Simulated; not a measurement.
# BN (wurtzite boron nitride): relaxing cell and atoms and elastic constants

Aim: for BN (wurtzite boron nitride), 2 runs in a chain (relaxing cell and atoms and elastic constants).

Program: an electronic-structure code. Level of theory: DFT r2SCAN, scalar-relativistic, plane waves, PAW. These are calculated values, not measurements.

**What is known from experiment.**

Q: What are the lattice constants?
A: High-resolution electron microscopy of a relaxed epitaxial film on c-plane sapphire gives approximately a = 2.58 Å and c = 4.29 Å [2]. The c value is unusually long, as bulk samples usually give about 4.2 Å. Zero-point motion lengthens both constants by roughly 0.01 Å over a static calculation, but it is present in film and bulk alike and so doesn't explain the excess.

Q: How stiff is it?
A: A Young's modulus of about 860 GPa is quoted from earlier work on a millimetre-size bulk crystal of 98% purity [2]. Nanoindentation of the sapphire-supported film along [0001], to a depth of only 15 nm, gives 339 GPa [2]. The film value lies even below the modulus of sapphire, roughly 400 GPa, so the substrate alone can't explain it; defects in the film may contribute. The bulk value is the better one for comparison with a perfect crystal.

Q: When does hexagonal BN transform?
A: On compression at room temperature, a Raman frequency drops abruptly near 13 GPa, with small hysteresis [1]. The authors believe that the new phase is wurtzite, citing earlier x-ray work and calculations [1]. This onset need not match a computed enthalpy crossing.

Q: How does the Raman mode then shift?
A: It rises by about 3.8 cm⁻¹/GPa above the transition [1].

Sources

[1] "Comparative High Pressure Raman Study of Boron Nitride Nanotubes and Hexagonal Boron Nitride" (2006, arXiv:cond-mat/0603223)
[2] "Chemically stabilized epitaxial wurtzite-BN thin film" (2018, arXiv:1801.09329)

This is context; the session makes no direct comparison.

### 1 The structure to begin with

Symmetry: P6_3mc, No. 186, hexagonal system. Conventional cell: a = 2.550 Å, b = 2.550 Å, c = 4.210 Å, α = 90.00°, β = 90.00°, γ = 120.00°. B (site symmetry 3m) is surrounded by 4 N at 1.56 to 1.58 Å. Around N (site symmetry 3m) lie 4 B at 1.56 to 1.58 Å.

Structure file:

```
B N
1.0
     2.55000    0.00000    0.00000
    -1.27500    2.20836    0.00000
     0.00000    0.00000    4.21000
B N
2 2
Direct
  0.33333 0.66667 0.00000
  0.66667 0.33333 0.50000
  0.33333 0.66667 0.37450
  0.66667 0.33333 0.87450
```

### 2 Relaxing cell and atoms: BN (wurtzite boron nitride), no spin

Input file input.yaml:

```yaml
crystal:
  lattice:
    - [2.55, 0.0, 0.0]
    - [-1.275, 2.2083647797, 0.0]
    - [0.0, 0.0, 4.21]
  atoms:
    - { symbol: B, position: [0.3333333333, 0.6666666667, 0.0] }
    - { symbol: B, position: [0.6666666667, 0.3333333333, 0.5] }
    - { symbol: "N", position: [0.3333333333, 0.6666666667, 0.3745] }
    - { symbol: "N", position: [0.6666666667, 0.3333333333, 0.8745] }
scf:
  occupations: { method: fixed }
output:
  forces: true
  stress: true
  eigenvalues: true
  write_density: true
  write_potential: true
  elf: true
  volumetric_format: npy
hamiltonian:
  xc: r2scan
kpoints:
  mp_grid: { grid: [12, 12, 8] }
basis:
  ecutwfc: 600
relax:
  f_tol: 0.002
  max_steps: 60
  cell: { stress_tol: 0.01 }
```

On the command line:

```sh
$ dft run input.yaml --threads 4 --pin off --max-ram 9216MiB --backend cpu --events-out ev --progress --plain --runs-dir out
```

Standard output:

```text
Warning: RAYON_NUM_THREADS=4 ignored (pool sized by the plan → 4); use --threads N
Engine: dft, x86_64-unknown-linux-gnu
Pseudopotentials: kind: paw
Pseudopotential: B, paw, valence charge 3, recommended cutoff 500 eV (meta_gga), B.paw
Pseudopotential: N, paw, valence charge 5, recommended cutoff 500 eV (meta_gga), N.paw
Functional definition: r2SCAN
  parameter k0 = 0.174
  parameter k1 = 0.065
  parameter a1 = 4.9479
  exchange = r2scan_x(k0 = k0, k1 = k1, a1 = a1)
  correlation = r2scan_c
Crystal: 4 atoms, lattice volume = 23.708 Å³
Basis set: ecut = 600 eV, 785 PW (Γ), exchange–correlation on 96×96×144 points (64 copies of the dense FFT grid, shifted against one another)
Bands: 12, of which v1, the nominal top of the filled ones, is band 8 counted from 1 (7 counted from 0)
Symmetry: 12 space group operations
Space group: P63mc (ITA 186), of the structure as read, at distance tolerance 2.9e-5 Å
k-points: 95 of 1152 (time reversal used)
Non-local potential: B, projectors of the file, l = 0: 2, l = 1: 2, l = 2: 1
Non-local potential: N, projectors of the file, l = 0: 2, l = 1: 2, l = 2: 1
PAW form: soft (Blöchl's): semilocal exchange-correlation on the pseudo side does not see the compensation charge
PAW frozen core: B, regenerated for the run's functional (the file was generated under x = pbe(κ = 0.804, μ = 0.2195149727645171), c = pbe(β = 0.06672455060314922))
PAW frozen core: N, regenerated for the run's functional (the file was generated under x = pbe(κ = 0.804, μ = 0.2195149727645171), c = pbe(β = 0.06672455060314922))
PAW one-centre angular grid: B, 302 points (default); XC on 160 Gauss nodes
PAW one-centre angular grid: N, 302 points (default); XC on 160 Gauss nodes
Initial density: superposition of atomic densities (neutral atoms: chi_scale 0, normalization atom), corrected by the library's trained network
Initial wavefunctions: pseudopotential atomic-orbital guess
Functional: x = r2scan, c = r2scan; τ floored in thin density (d = 2e-4 eV/Å³)
SCF iter   1: F=—  HF=-1087.750901 eV  |F-HF|=—  |Δ(HF+E_count)|=         —  Δρ=1.04e-2  dr2=1.65e-2  dr2_τ=6.37e-1  ethr=1.77e-3  ⟨swp⟩=5.8  Hψ=6361  notcnv=0  defer=174
preconditioner: auto → none  [insulator: Δε(μ)=5.743 eV  Ē_g=18.756 eV  n_scr=2 (ndim 8)  ℏωp=30.5 eV  f_vac=0.000  ε∞_Penn≈3.6]
SCF iter   2: F=—  HF=-1087.938240 eV  |F-HF|=—  |Δ(HF+E_count)|=   1.87e-1  Δρ=6.44e-3  dr2=3.91e-3  dr2_τ=2.19e-4  ethr=1.03e-4  ⟨swp⟩=2.9  Hψ=3004  notcnv=0  defer=185
SCF iter   3: F=—  HF=-1087.938634 eV  |F-HF|=—  |Δ(HF+E_count)|=   3.94e-4  Δρ=4.26e-4  dr2=2.02e-5  dr2_τ=3.79e-5  ethr=2.44e-5  ⟨swp⟩=2.9  Hψ=2056  notcnv=0  defer=186
SCF iter   4: F=—  HF=-1087.938655 eV  |F-HF|=—  |Δ(HF+E_count)|=   2.08e-5  Δρ=9.72e-5  dr2=7.45e-7  dr2_τ=8.77e-8  ethr=1.26e-7  ⟨swp⟩=2.7  Hψ=1847  notcnv=0  defer=139
iter 5 did not close the SCF: its close was put off for the readings that it lacked (scf_convergence_deferred on its scf_iter line)
SCF iter   5: F=-1087.938655 eV  HF=-1087.938655 eV  |F-HF|=2.38e-8  |Δ(HF+E_count)|=   6.71e-7  Δρ=1.97e-5  dr2=6.06e-8  dr2_τ=5.20e-9  ethr=4.66e-9  ⟨swp⟩=2.6  Hψ=1970  notcnv=0  defer=152
SCF iter   6: F=-1087.938655 eV  HF=-1087.938655 eV  |F-HF|=5.72e-9  |Δ(HF+E_count)|=  2.07e-10  Δρ=9.38e-6  dr2=1.48e-8  dr2_τ=1.04e-9  ethr=3.79e-10  ⟨swp⟩=8.8  Hψ=8505  notcnv=0
SCF 1 converged in 6 iterations: F = -1087.938655 eV  dr2 = 1.48e-8
relax step   1: F+E_penalty+E_count = -1087.93865530 eV  Δ(F+E_penalty+E_count) = +0.000e0 eV  max|allowed force component| = 1.314e-2 eV/Å  Δτ_max = 0.0000 Å  P = -2.085 GPa  Ω = 23.708 Å³  (6 SCF iters, dr2 threshold 1.00e-7 eV, accepted)
Crystal: 4 atoms, lattice volume = 23.632 Å³
Initial density: handed on by an earlier stage of this run
Initial wavefunctions: those handed on with the density
iter 1 solved again at ethr=7.83e-7 eV; its pass at ethr=3.10e-3 eV (dr2=1.25e-4 eV) is discarded
SCF iter   1: F=—  HF=-1087.939418 eV  |F-HF|=—  |Δ(HF+E_count)|=         —  Δρ=7.84e-4  dr2=1.17e-4  dr2_τ=1.46e-4  ethr=7.83e-7  ⟨swp⟩=2.7  Hψ=6763  notcnv=0  defer=180
preconditioner: auto → none  [insulator: Δε(μ)=5.738 eV  Ē_g=18.775 eV  n_scr=2 (ndim 8)  ℏωp=30.6 eV  f_vac=0.000  ε∞_Penn≈3.6]
SCF iter   2: F=—  HF=-1087.939505 eV  |F-HF|=—  |Δ(HF+E_count)|=   8.66e-5  Δρ=3.15e-4  dr2=1.58e-5  dr2_τ=2.02e-6  ethr=7.29e-7  ⟨swp⟩=2.2  Hψ=1936  notcnv=0  defer=187
SCF iter   3: F=—  HF=-1087.939504 eV  |F-HF|=—  |Δ(HF+E_count)|=   6.84e-7  Δρ=8.16e-5  dr2=1.17e-6  dr2_τ=3.12e-7  ethr=9.89e-8  ⟨swp⟩=2.0  Hψ=1877  notcnv=0  defer=187
SCF iter   4: F=-1087.939504 eV  HF=-1087.939504 eV  |F-HF|=2.07e-9  |Δ(HF+E_count)|=   5.16e-8  Δρ=1.83e-5  dr2=2.96e-8  dr2_τ=4.35e-9  ethr=2.50e-9  ⟨swp⟩=11.7  Hψ=9692  notcnv=0
SCF 2 converged in 4 iterations: F = -1087.939504 eV  dr2 = 2.96e-8
relax step   2: F+E_penalty+E_count = -1087.93950390 eV  Δ(F+E_penalty+E_count) = -8.486e-4 eV  max|allowed force component| = 3.608e-2 eV/Å  Δτ_max = 0.0005 Å  P = -0.864 GPa  Ω = 23.632 Å³  energy of the carried Pulay correction = +4.139e-5 eV  (4 SCF iters, dr2 threshold 4.00e-7 eV, accepted)
Crystal: 4 atoms, lattice volume = 23.576 Å³
iter 1 solved again at ethr=4.28e-7 eV; its pass at ethr=3.10e-3 eV (dr2=6.86e-5 eV) is discarded
SCF iter   1: F=—  HF=-1087.939669 eV  |F-HF|=—  |Δ(HF+E_count)|=         —  Δρ=5.52e-4  dr2=6.25e-5  dr2_τ=8.10e-5  ethr=4.28e-7  ⟨swp⟩=1.2  Hψ=6133  notcnv=0  defer=16
preconditioner: auto → none  [insulator: Δε(μ)=5.748 eV  Ē_g=18.803 eV  n_scr=2 (ndim 8)  ℏωp=30.6 eV  f_vac=0.000  ε∞_Penn≈3.6]
SCF iter   2: F=—  HF=-1087.939713 eV  |F-HF|=—  |Δ(HF+E_count)|=   4.41e-5  Δρ=2.11e-4  dr2=7.89e-6  dr2_τ=1.28e-6  ethr=3.91e-7  ⟨swp⟩=2.1  Hψ=1794  notcnv=0  defer=113
SCF iter   3: F=—  HF=-1087.939713 eV  |F-HF|=—  |Δ(HF+E_count)|=   2.88e-7  Δρ=5.85e-5  dr2=6.58e-7  dr2_τ=1.47e-7  ethr=4.93e-8  ⟨swp⟩=2.0  Hψ=1807  notcnv=0  defer=133
SCF iter   4: F=-1087.939713 eV  HF=-1087.939713 eV  |F-HF|=3.06e-9  |Δ(HF+E_count)|=   1.22e-8  Δρ=1.31e-5  dr2=1.56e-8  dr2_τ=2.40e-9  ethr=2.50e-9  ⟨swp⟩=11.1  Hψ=9561  notcnv=0
SCF 3 converged in 4 iterations: F = -1087.939713 eV  dr2 = 1.56e-8
relax step   3: F+E_penalty+E_count = -1087.93971261 eV  Δ(F+E_penalty+E_count) = -2.087e-4 eV  max|allowed force component| = 1.410e-2 eV/Å  Δτ_max = 0.0004 Å  P = +0.065 GPa  Ω = 23.576 Å³  energy of the carried Pulay correction = +7.182e-5 eV  (4 SCF iters, dr2 threshold 4.00e-7 eV, accepted)
Crystal: 4 atoms, lattice volume = 23.579 Å³
iter 1 solved again at ethr=6.48e-9 eV; its pass at ethr=3.10e-3 eV (dr2=1.04e-6 eV) is discarded
SCF iter   1: F=—  HF=-1087.939722 eV  |F-HF|=—  |Δ(HF+E_count)|=         —  Δρ=8.50e-5  dr2=1.04e-6  dr2_τ=1.66e-6  ethr=6.48e-9  ⟨swp⟩=2.4  Hψ=6657  notcnv=0  defer=1
preconditioner: auto → none  [insulator: Δε(μ)=5.747 eV  Ē_g=18.799 eV  n_scr=2 (ndim 8)  ℏωp=30.6 eV  f_vac=0.000  ε∞_Penn≈3.6]
SCF iter   2: F=-1087.939722 eV  HF=-1087.939722 eV  |F-HF|=3.61e-8  |Δ(HF+E_count)|=   6.39e-8  Δρ=3.69e-5  dr2=1.60e-7  dr2_τ=8.27e-9  ethr=1.14e-9  ⟨swp⟩=8.1  Hψ=9152  notcnv=0
SCF 4 converged in 2 iterations: F = -1087.939722 eV  dr2 = 1.60e-7
relax step   4: F+E_penalty+E_count = -1087.93972159 eV  Δ(F+E_penalty+E_count) = -8.988e-6 eV  max|allowed force component| = 8.615e-3 eV/Å  Δτ_max = 0.0001 Å  P = +0.030 GPa  Ω = 23.579 Å³  energy of the carried Pulay correction = +7.062e-5 eV  (2 SCF iters, dr2 threshold 1.82e-7 eV, accepted)
Crystal: 4 atoms, lattice volume = 23.581 Å³
iter 1 solved again at ethr=1.24e-8 eV; its pass at ethr=3.10e-3 eV (dr2=1.98e-6 eV) is discarded
SCF iter   1: F=—  HF=-1087.939724 eV  |F-HF|=—  |Δ(HF+E_count)|=         —  Δρ=1.19e-4  dr2=1.98e-6  dr2_τ=2.56e-6  ethr=1.24e-8  ⟨swp⟩=1.5  Hψ=6323  notcnv=0  defer=1
preconditioner: auto → none  [insulator: Δε(μ)=5.753 eV  Ē_g=18.798 eV  n_scr=2 (ndim 8)  ℏωp=30.6 eV  f_vac=0.000  ε∞_Penn≈3.6]
SCF iter   2: F=—  HF=-1087.939724 eV  |F-HF|=—  |Δ(HF+E_count)|=   1.74e-9  Δρ=5.45e-5  dr2=3.34e-7  dr2_τ=1.09e-8  ethr=1.24e-8  ⟨swp⟩=2.0  Hψ=1749  notcnv=0  defer=1
SCF iter   3: F=-1087.939724 eV  HF=-1087.939724 eV  |F-HF|=9.96e-11  |Δ(HF+E_count)|=   2.40e-8  Δρ=7.31e-6  dr2=5.21e-9  dr2_τ=8.76e-10  ethr=1.63e-10  ⟨swp⟩=8.0  Hψ=9083  notcnv=0
SCF 5 converged in 3 iterations: F = -1087.939724 eV  dr2 = 5.21e-9
relax step   5: F+E_penalty+E_count = -1087.93972444 eV  Δ(F+E_penalty+E_count) = -2.846e-6 eV  max|allowed force component| = 1.131e-4 eV/Å  Δτ_max = 0.0002 Å  P = +0.001 GPa  Ω = 23.581 Å³  energy of the carried Pulay correction = +6.958e-5 eV  (3 SCF iters, dr2 threshold 2.61e-8 eV, accepted)
Initial wavefunctions: pseudopotential atomic-orbital guess (no wavefunctions were taken with the density)
iter 1 solved again at ethr=2.83e-8 eV; its pass at ethr=3.10e-3 eV (dr2=4.52e-6 eV) is discarded
SCF iter   1: F=—  HF=-1087.939658 eV  |F-HF|=—  |Δ(HF+E_count)|=         —  Δρ=1.40e-5  dr2=7.92e-9  dr2_τ=2.64e-8  ethr=2.83e-8  ⟨swp⟩=3.1  Hψ=9256  notcnv=0  defer=186
SCF iter   2: F=—  HF=-1087.939657 eV  |F-HF|=—  |Δ(HF+E_count)|=   6.51e-7  Δρ=6.88e-6  dr2=1.49e-9  dr2_τ=1.35e-9  ethr=4.95e-11  ⟨swp⟩=2.1  Hψ=1841  notcnv=0  defer=119
SCF iter   3: F=—  HF=-1087.939657 eV  |F-HF|=—  |Δ(HF+E_count)|=   5.10e-9  Δρ=2.20e-6  dr2=3.57e-10  dr2_τ=2.04e-10  ethr=9.28e-12  ⟨swp⟩=2.0  Hψ=1900  notcnv=0  defer=119
SCF iter   4: F=—  HF=-1087.939657 eV  |F-HF|=—  |Δ(HF+E_count)|=  3.59e-10  Δρ=2.06e-7  dr2=3.60e-12  dr2_τ=7.67e-13  ethr=2.23e-12  ⟨swp⟩=2.1  Hψ=1768  notcnv=0  defer=119
SCF iter   5: F=-1087.939657 eV  HF=-1087.939657 eV  |F-HF|=0.00e0  |Δ(HF+E_count)|=  2.96e-12  Δρ=3.91e-8  dr2=2.29e-13  dr2_τ=5.47e-14  ethr=1.00e-12  ⟨swp⟩=7.8  Hψ=6183  notcnv=0
SCF 6 converged in 5 iterations: F = -1087.939657 eV  dr2 = 2.29e-13
relax step   6: F+E_penalty+E_count = -1087.93965741 eV  Δ(F+E_penalty+E_count) = +6.703e-5 eV  max|allowed force component| = 9.304e-5 eV/Å  Δτ_max = 0.0000 Å  P = +0.002 GPa  Ω = 23.581 Å³  stress off target by 4.16e-3 GPa  SCF on the basis re-selected at this cell (its energy is not comparable with the rows above)  (5 SCF iters)
basis re-selected at this cell: Δ(F+E_penalty+E_count) = +6.703e-5 eV, ΔP = +0.001 GPa vs the last step (what re-selecting the basis moved, of the pressure what is left beyond the Pulay correction that the steps carried, after the strain that the cell walked since its last selection, with what the two solves' SCF thresholds leave and, on support functions, any second-order correction that the steps lacked; it is no measure of the basis error at this ecutwfc). This SCF's stress stands 4.16e-3 GPa from its target on what of the cell is left free (relax.cell.stress_tol is 1.00e-2 GPa) and its largest allowed force component is 9.30e-5 eV/Å (relax.f_tol is 2.00e-3 eV/Å): within both
SCF converged after 5 iterations
Free energy (F): -1087.939657 eV
Harris-Foulkes:  -1087.939657 eV  (|F-HF|=0.00e0)
Internal energy: -1087.939657 eV  (E = F + TS)
E sigma→0 (E₀):  -1087.939657 eV
Fermi energy:    11.199801 eV
--- Per-component energies (eV) ---
  E_band       = 44.243673
  E_kinetic    = 372.312125
  E_local      = -351.981273  (includes V_loc(G=0)·N_el)
  E_nonlocal   = 111.692888
  E_hartree    = 100.087472
  E_xc         = -184.738624
  E_vxc        = -255.692119  (∫ρ·V_xc dr)
  E_paw        = -418.920265  (= ΣΔE_a)
  E_vpaw       = -46.266987  (= ΣTr[D̂ρ^β])
  E_aug_tail   = 0.000024  (compensation charges beyond the density's cutoff)
  E_vtau       = 14.004078  (kinetic-family band-sum trace: ∫τ·v_τ [+ j·A + Jᵃ·Aᵃ] dr)
  E_ewald      = -716.295992
  E_core_change = -0.096013  (= ΣΔE_core)
  E_smearing   = -0.000000  (= −TS)
  E_closure    = 0.000000  (closes the sum)
  Σ components = -1087.939657   (vs F -1087.939657, Δ=0.00e0)
--- Forces (eV/Å), atoms counted from 1 ---
  atom   1  B      0.00000000    -0.00000000     0.00009487
  atom   2  B      0.00000000     0.00000000     0.00009487
  atom   3  N      0.00000000     0.00000000    -0.00009120
  atom   4  N     -0.00000000    -0.00000000    -0.00009120
  max |Σ_I F_I| component: 7.34e-6 eV/Å
--- Stress (GPa, compression-positive) ---
        0.004159       0.000000      -0.000000
       -0.000000       0.004159       0.000000
       -0.000000       0.000000      -0.002494
  P = ⅓ Tr σ = 0.0019 GPa (0.019 kbar)
--- Band table (eV; the first three rows and the last of 95) ---
  k-point 0: bands = ["-10.2902", "-6.0524", "-0.1241", "8.9929", "8.9929", "10.9298", "11.1998", "11.1998", "20.3162", "20.3162", "20.5370", "21.4055"]
  k-point 1: bands = ["-10.1931", "-6.3870", "0.3845", "9.0622", "9.0622", "10.3828", "11.0953", "11.0953", "20.4321", "20.4321", "20.7948", "21.4086"]
  k-point 2: bands = ["-9.9037", "-7.1465", "1.6593", "8.9929", "9.2644", "9.2644", "10.8101", "10.8101", "20.7656", "20.7656", "21.2234", "21.4186"]
  k-point 94: bands = ["-4.7234", "-4.7234", "1.9707", "1.9707", "3.2197", "3.2197", "8.0490", "8.0490", "21.2443", "21.2443", "22.1681", "22.1681"]
--- Relaxed structure (5 steps of the walk, 5 accepted, 1 SCFs on fresh bases) ---
  F+E_penalty+E_count = -1087.93965741 eV   max|allowed force component| = 9.304e-5 eV/Å   (the final SCF, on the basis selected at the relaxed cell)
  cell:  # Å, volume = 23.5806 Å³
    - [2.5438657509167255, -1.3676436611776675e-33, -9.97240169608716e-35]
    - [-1.2719328754583628, 2.2030523641110618, 4.831980255087249e-35]
    - [4.468865051322348e-34, 3.880856491937828e-34, 4.207611362152175]
  atoms:
    - { symbol: B, position: [0.3333333333333333, 0.6666666666666666, -5.062145871743666e-5] }
    - { symbol: B, position: [0.6666666666666666, 0.3333333333333333, 0.4999493785412827] }
    - { symbol: N, position: [0.3333333333333333, 0.6666666666666666, 0.37455062145871754] }
    - { symbol: N, position: [0.6666666666666666, 0.3333333333333333, 0.8745506214587175] }
```

Wall time 9.1 s (4 threads of Intel Xeon Platinum 8488C (Sapphire Rapids), shared host); peak memory 0.51 GiB.

The steps of the relaxation:

| step | energy from step 1 (eV/cell) | largest force component (eV/Å) | pressure (GPa) | volume (Å³) |
| --- | --- | --- | --- | --- |
| 1 | 0.0000 | 0.0131 | -2.08 | 23.71 |
| 2 | -0.0008 | 0.0361 | -0.86 | 23.63 |
| 3 | -0.0011 | 0.0141 | 0.07 | 23.58 |
| 4 | -0.0011 | 0.0086 | 0.03 | 23.58 |
| 5 | -0.0011 | 0.0001 | 0.00 | 23.58 |
| 6 | -0.0010 | 0.0001 | 0.00 | 23.58 |

Step 1 is the start. Step 6 repeats the geometry before it on a plane-wave basis chosen anew for that cell, so its energy need not be comparable with the rows above.

|  | before | after | change |
| --- | --- | --- | --- |
| a (Å) | 2.550 | 2.544 | -0.2 % |
| b (Å) | 2.550 | 2.544 | -0.2 % |
| c (Å) | 4.210 | 4.208 | -0.1 % |
| volume (Å³/atom) | 5.93 | 5.90 | -0.5 % |
| shortest distance (Å) | 1.564 | 1.561 | -0.2 % |
| space group (0.01 Å) | P6_3mc | P6_3mc | same |

Forces and stress were held to the start's 12 operations: a distortion of lower symmetry was not tested.

Density in a lattice plane of the grid's cell (edges 2.54 and 4.21 Å, at 0.333 of the third edge), which holds B and N.

Values in e/Å³, 12 rows by 8 columns:
```
0.87 0.49 0.56 1.17 2.66 3.54 3.42 2.11
0.68 0.34 0.40 0.96 2.47 3.56 3.35 1.91
0.38 0.19 0.23 0.54 1.40 2.35 2.08 1.05
0.26 0.15 0.17 0.34 0.75 1.18 1.06 0.59
0.35 0.27 0.29 0.41 0.61 0.71 0.69 0.54
0.65 0.60 0.62 0.70 0.67 0.32 0.45 0.71
0.87 0.95 0.95 0.87 0.78 0.57 0.63 0.80
0.68 0.83 0.82 0.65 0.50 0.41 0.42 0.52
0.38 0.50 0.48 0.35 0.24 0.19 0.20 0.26
0.26 0.32 0.31 0.24 0.19 0.17 0.17 0.20
0.35 0.32 0.33 0.37 0.45 0.52 0.50 0.41
0.65 0.45 0.49 0.78 1.36 1.90 1.74 1.13
```
Columns run along the first of these edges and rows up along the second, over one cell in 8 and 12 even steps from the bottom left corner. Atoms in the plane (fractional): B at (0.67, 0.50), N at (0.67, 0.87).

ELF in the same plane.

Values, 12 rows by 8 columns:
```
0.78 0.40 0.51 0.83 0.70 0.24 0.40 0.80
0.65 0.27 0.37 0.73 0.65 0.27 0.39 0.73
0.41 0.11 0.17 0.56 0.78 0.83 0.82 0.74
0.20 0.06 0.09 0.33 0.71 0.89 0.86 0.60
0.30 0.26 0.27 0.32 0.31 0.31 0.30 0.31
0.69 0.64 0.65 0.66 0.30 0.02 0.03 0.44
0.77 0.72 0.73 0.76 0.51 0.12 0.20 0.65
0.65 0.66 0.65 0.61 0.44 0.23 0.27 0.51
0.41 0.54 0.51 0.35 0.17 0.09 0.10 0.21
0.20 0.35 0.32 0.17 0.09 0.07 0.07 0.09
0.30 0.23 0.24 0.35 0.43 0.47 0.46 0.41
0.69 0.34 0.43 0.76 0.79 0.71 0.74 0.80
```
Columns run along the first of these edges and rows up along the second, over one cell in 8 and 12 even steps from the bottom left corner. Atoms in the plane (fractional): B at (0.67, 0.50), N at (0.67, 0.87).

Both are smooth fields of the valence electrons: close to the nuclei they are not physical.

Maxima of ELF outside the ion cores: 0.92 on the B–N line, 0.8 Å from B.

(Part 1 of 2 ends here.)
